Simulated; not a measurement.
# CH6SSi2: a spread of methods and bases

How do the results and run time of CH6SSi2 respond when the settings are drawn wide?

Program: an electronic-structure code, Gaussian basis. Level of theory: the settings change from run to run. These are calculated values, not measurements.

### Step 1. The geometry

The structure was relaxed beforehand with PBE0-D4 in a triple-zeta def2 set.

SMILES `C[SiH]1[SiH2]S1`, 10 atoms, charge 0, spin multiplicity 1.

Atoms are counted from 1 here; the program's logs count them from 0.

Bond lengths: C1–Si2 1.862 Å, C1–H5 1.091 Å, C1–H6 1.093 Å, C1–H7 1.093 Å, Si2–Si3 2.246 Å, Si2–S4 2.154 Å, Si2–H8 1.484 Å, Si3–S4 2.156 Å, Si3–H9 1.483 Å, Si3–H10 1.484 Å. Angles: Si2–C1–H5 110.6°, Si2–C1–H6 110.3°, Si2–C1–H7 110.2°, H5–C1–H6 108.8°, H5–C1–H7 108.6°, H6–C1–H7 108.3°, C1–Si2–Si3 124.2°, C1–Si2–S4 116.5°, C1–Si2–H8 112.2°, Si3–Si2–S4 58.6°, Si3–Si2–H8 119.9°, S4–Si2–H8 113.5°, Si2–Si3–S4 58.6°, Si2–Si3–H9 123.5°, Si2–Si3–H10 122.2°, S4–Si3–H9 114.9°, S4–Si3–H10 114.6°, H9–Si3–H10 111.1° and more.

### Step 2. r2SCAN0/cc-pVTZ

This run has unrestricted orbitals, D3(BJ) dispersion.

The input, in.yaml:

```yaml
crystal:
  periodic: [false, false, false]
  atoms:
    - {symbol: C, position_ang: [-1.338860, 0.779629, -0.768621]}
    - {symbol: Si, position_ang: [-0.420209, -0.492294, 0.234959]}
    - {symbol: Si, position_ang: [1.740058, -0.316268, 0.822381]}
    - {symbol: S, position_ang: [1.114576, -1.600883, -0.791687]}
    - {symbol: H, position_ang: [-0.640980, 1.400579, -1.331969]}
    - {symbol: H, position_ang: [-1.933204, 1.421996, -0.113825]}
    - {symbol: H, position_ang: [-2.015148, 0.289108, -1.473055]}
    - {symbol: H, position_ang: [-1.336294, -1.346391, 1.031642]}
    - {symbol: H, position_ang: [2.330942, -1.018677, 1.986904]}
    - {symbol: H, position_ang: [2.582218, 0.832000, 0.406272]}
basis:
  gaussian: {orbitals: cc-pVTZ}
magnetization: {spin_polarized: true, initial_magnetization: 0}
hamiltonian: {xc: {name: r2SCAN0}, dispersion: d3bj}
output: {forces: true}
```

The run is started by

```
$ dft run in.yaml --threads 2 --pin off --events-out ev --progress --plain --max-ram 4352MiB
```

The program printed, cut to the lines that bear on the results:

```text
Warning: the engine holds no damping parameters fitted to this dispersion correction and functional, so the run takes those fitted to r2scan0 beside the three-body term, which d3bj leaves out (hamiltonian.dispersion, under Limitations)
Functional definition: r2SCAN0
  name "r2SCAN0"
  cite "Bursch, Neugebauer, Ehlert & Grimme, J. Chem. Phys. 156, 134105 (2022) doi:10.1063/5.0086040"
  cite "Furness, Kaplan, Ning, Perdew & Sun, J. Phys. Chem. Lett. 11, 8208 (2020) doi:10.1021/acs.jpclett.0c02405"
  cite "Furness, Kaplan, Ning, Perdew & Sun, J. Phys. Chem. Lett. 11, 9248 (2020) doi:10.1021/acs.jpclett.0c03077"
  parent r2scan
[...]
1385 factors; their error is unknown
[...]
mean field -27724.89248560 eV, -1018.8710062386 hartree, gradient 3.3e-5 eV, S^2 0.000000; 0 other end points of the search recorded, 0 dependent functions left out
[...]
reference -27724.89249729 eV, -1018.8710066684 hartree; 28, 28 occupied and 188, 188 virtual orbitals, 1385 factors
Total energy: -27724.98346394 eV, -1018.8743496312 hartree
Atom 0 at    -1.338860     0.779629    -0.768621 Å, force    -0.078547     0.108759    -0.089104 eV/Å
Atom 1 at    -0.420209    -0.492294     0.234959 Å, force    -0.085166    -0.003567     0.064607 eV/Å
Atom 2 at     1.740058    -0.316268     0.822381 Å, force     0.082987     0.051807     0.078603 eV/Å
Atom 3 at     1.114576    -1.600883    -0.791687 Å, force     0.022791    -0.048138    -0.056913 eV/Å
Atom 4 at    -0.640980     1.400579    -1.331969 Å, force    -0.122215    -0.099203     0.090558 eV/Å
Atom 5 at    -1.933204     1.421996    -0.113825 Å, force     0.097279    -0.105015    -0.115585 eV/Å
Atom 6 at    -2.015148     0.289108    -1.473055 Å, force     0.110329     0.086847     0.114122 eV/Å
Atom 7 at    -1.336294    -1.346391     1.031642 Å, force     0.043564     0.036640    -0.039599 eV/Å
Atom 8 at     2.330942    -1.018677     1.986904 Å, force    -0.029521     0.033717    -0.063324 eV/Å
Atom 9 at     2.582218     0.832000     0.406272 Å, force    -0.041501    -0.061847     0.016635 eV/Å
Dipole moment:    -0.237794     0.343955     0.128243 e Å
```

Run time: 19 s. Hardware: 2 threads of Arm Neoverse V1, shared host; peak memory 0.8 GiB.

Largest force 0.184 eV/Å, dipole 2.10 D, ⟨S²⟩ 0.000.

### Step 3. r2SCAN50/6-31++G**

Set apart from the defaults: charge +1, multiplicity 2, a point charge of 0.50 e beside it, the search for lower states set to off.

in.yaml: that of step 2 with these lines changed.

```diff
@@ -14,5 +14,7 @@
 basis:
-  gaussian: {orbitals: cc-pVTZ}
-magnetization: {spin_polarized: true, initial_magnetization: 0}
-hamiltonian: {xc: {name: r2SCAN0}, dispersion: d3bj}
+  gaussian: {orbitals: "6-31++G**", point_charges: [{charge: 0.50, position_ang: [7.468, -0.254, -0.321]}]}
+total_charge: 1
+magnetization: {spin_polarized: true, initial_magnetization: 1}
+hamiltonian: {xc: {name: r2SCAN50}}
+scf: {lower_state_search: off}
 output: {forces: true}
```

The command is unchanged.

The program printed, cut to the lines that bear on the results:

```text
Functional definition: r2SCAN50
  name "r2SCAN50"
  cite "Bursch, Neugebauer, Ehlert & Grimme, J. Chem. Phys. 156, 134105 (2022) doi:10.1063/5.0086040"
  cite "Furness, Kaplan, Ning, Perdew & Sun, J. Phys. Chem. Lett. 11, 8208 (2020) doi:10.1021/acs.jpclett.0c02405"
  cite "Furness, Kaplan, Ning, Perdew & Sun, J. Phys. Chem. Lett. 11, 9248 (2020) doi:10.1021/acs.jpclett.0c03077"
  parent r2scan
[...]
1083 factors; integrals over basis functions are off by at most 9.3e-4 eV
[...]
mean field -27711.61299666 eV, -1018.3829940212 hartree, gradient 8.3e-6 eV, S^2 0.759160; 0 other end points of the search recorded, 0 dependent functions left out
[...]
reference -27711.61302166 eV, -1018.3829949401 hartree; 28, 27 occupied and 96, 97 virtual orbitals, 1083 factors
Total energy: -27711.61302166 eV, -1018.3829949401 hartree
[...]
Atom 1 at    -0.420209    -0.492294     0.234959 Å, force    -3.506772    -0.917597    -1.935983 eV/Å
Atom 2 at     1.740058    -0.316268     0.822381 Å, force     3.425232    -0.663049    -0.098708 eV/Å
Atom 3 at     1.114576    -1.600883    -0.791687 Å, force    -0.213171     1.090282     1.207121 eV/Å
Atom 4 at    -0.640980     1.400579    -1.331969 Å, force    -0.230920    -0.056719     0.025032 eV/Å
Atom 5 at    -1.933204     1.421996    -0.113825 Å, force     0.067434    -0.131332    -0.156521 eV/Å
Atom 6 at    -2.015148     0.289108    -1.473055 Å, force     0.146088    -0.142991     0.188052 eV/Å
Atom 7 at    -1.336294    -1.346391     1.031642 Å, force     0.579570     0.257288     0.262924 eV/Å
Atom 8 at     2.330942    -1.018677     1.986904 Å, force    -0.568747     0.215998    -0.049335 eV/Å
Atom 9 at     2.582218     0.832000     0.406272 Å, force    -0.557994    -0.021137     0.107894 eV/Å
Dipole moment:    -0.201137     0.386201     0.423896 e Å
Checks for a lower state left out: stability, starts, cluster_reference, orbital_swaps, neighbouring_geometries, increment
```

Wall time 12 s (2 threads of Arm Neoverse V1, shared host); peak memory 0.28 GiB.

Largest force 4.109 eV/Å, ⟨S²⟩ 0.759.

### Step 4. r2SCAN/def2-SVP

This run has charge -1, multiplicity 2, the search for lower states set to light.

in.yaml: that of step 3 with these lines changed.

```diff
@@ -14,7 +14,6 @@
 basis:
-  gaussian: {orbitals: "6-31++G**", point_charges: [{charge: 0.50, position_ang: [7.468, -0.254, -0.321]}]}
-total_charge: 1
+  gaussian: {orbitals: def2-SVP}
+total_charge: -1
 magnetization: {spin_polarized: true, initial_magnetization: 1}
-hamiltonian: {xc: {name: r2SCAN50}}
-scf: {lower_state_search: off}
-output: {forces: true}
+hamiltonian: {xc: {name: r2SCAN}}
+scf: {lower_state_search: light}
```

The command is unchanged.

The program printed, cut to the lines that bear on the results:

```text
Functional definition: r2SCAN
  name "r2SCAN"
  cite "Furness, Kaplan, Ning, Perdew & Sun, J. Phys. Chem. Lett. 11, 8208 (2020) doi:10.1021/acs.jpclett.0c02405"
  cite "Furness, Kaplan, Ning, Perdew & Sun, J. Phys. Chem. Lett. 11, 9248 (2020) doi:10.1021/acs.jpclett.0c03077"
  parent r2scan
[...]
1103 factors; their error is unknown
[...]
mean field -27712.80167087 eV, -1018.4266769930 hartree, gradient 1.1e-5 eV, S^2 0.762020; 8 other end points of the search recorded, 0 dependent functions left out
reference -27712.80168266 eV, -1018.4266774261 hartree; 29, 28 occupied and 69, 70 virtual orbitals, 1103 factors
Total energy: -27712.80168266 eV, -1018.4266774261 hartree
```

Wall time 15 s (2 threads of Arm Neoverse V1, shared host).

⟨S²⟩ 0.762.

### Step 5. B3LYP/cc-pVTZ-DK

Options: multiplicity 3, atoms shaken by 0.03 Å, D3(BJ) dispersion.

The input, in.yaml:

```yaml
crystal:
  periodic: [false, false, false]
  atoms:
    - {symbol: C, position_ang: [-1.327180, 0.755949, -0.791310]}
    - {symbol: Si, position_ang: [-0.422323, -0.499644, 0.206161]}
    - {symbol: Si, position_ang: [1.737138, -0.323765, 0.850137]}
    - {symbol: S, position_ang: [1.157205, -1.618059, -0.789296]}
    - {symbol: H, position_ang: [-0.591231, 1.420099, -1.340390]}
    - {symbol: H, position_ang: [-1.938508, 1.401634, -0.155972]}
    - {symbol: H, position_ang: [-2.085790, 0.295274, -1.521568]}
    - {symbol: H, position_ang: [-1.335288, -1.306756, 0.970882]}
    - {symbol: H, position_ang: [2.293280, -1.064517, 1.972162]}
    - {symbol: H, position_ang: [2.570133, 0.818993, 0.365314]}
basis:
  gaussian: {orbitals: cc-pVTZ-DK}
magnetization: {spin_polarized: true, initial_magnetization: 2}
hamiltonian: {xc: {name: B3LYP}, dispersion: d3bj}
output: {forces: true}
```

Launched as before.

The program printed, cut to the lines that bear on the results:

```text
Functional definition: B3LYP
  name "B3LYP"
  cite "Stephens, Devlin, Chabalowski & Frisch, J. Phys. Chem. 98, 11623 (1994) doi:10.1021/j100096a001"
  cite "Becke, Phys. Rev. A 38, 3098 (1988) doi:10.1103/PhysRevA.38.3098"
  cite "Lee, Yang & Parr, Phys. Rev. B 37, 785 (1988) doi:10.1103/PhysRevB.37.785"
  cite "Vosko, Wilk & Nusair, Can. J. Phys. 58, 1200 (1980) doi:10.1139/p80-159"
[...]
1381 factors; their error is unknown
[...]
mean field -27787.92175187 eV, -1021.1872890513 hartree, gradient 7.9e-6 eV, S^2 2.006024; 8 other end points of the search recorded, 0 dependent functions left out
[...]
reference -27787.92204201 eV, -1021.1872997139 hartree; 29, 27 occupied and 187, 189 virtual orbitals, 1381 factors
Total energy: -27788.41965257 eV, -1021.2055865646 hartree
Relativity: scalar
Atom 0 at    -1.327180     0.755949    -0.791310 Å, force    -0.627448     0.631801    -1.812261 eV/Å
Atom 1 at    -0.422323    -0.499644     0.206161 Å, force    -3.209725    -0.587447    -1.926422 eV/Å
Atom 2 at     1.737138    -0.323765     0.850137 Å, force     4.495448     1.681415     1.986660 eV/Å
Atom 3 at     1.157205    -1.618059    -0.789296 Å, force    -0.846573     0.217662     0.113675 eV/Å
Atom 4 at    -0.591231     1.420099    -1.340390 Å, force    -0.953568    -0.802233     0.410856 eV/Å
Atom 5 at    -1.938508     1.401634    -0.155972 Å, force     0.150318    -0.035263     0.166907 eV/Å
Atom 6 at    -2.085790     0.295274    -1.521568 Å, force     1.204960     0.559535     0.672519 eV/Å
Atom 7 at    -1.335288    -1.306756     0.970882 Å, force    -0.583066    -0.713485     0.485233 eV/Å
Atom 8 at     2.293280    -1.064517     1.972162 Å, force     0.364662    -0.614083     0.121546 eV/Å
Atom 9 at     2.570133     0.818993     0.365314 Å, force     0.004991    -0.337904    -0.218713 eV/Å
Dipole moment:    -0.513324     0.156716    -0.144092 e Å
```

Run time: 29 s. Hardware: 2 threads of Arm Neoverse V1, shared host; peak memory 0.82 GiB.

Largest force 5.195 eV/Å, dipole 2.67 D, ⟨S²⟩ 2.006.

(Part 1 of 2 ends here.)
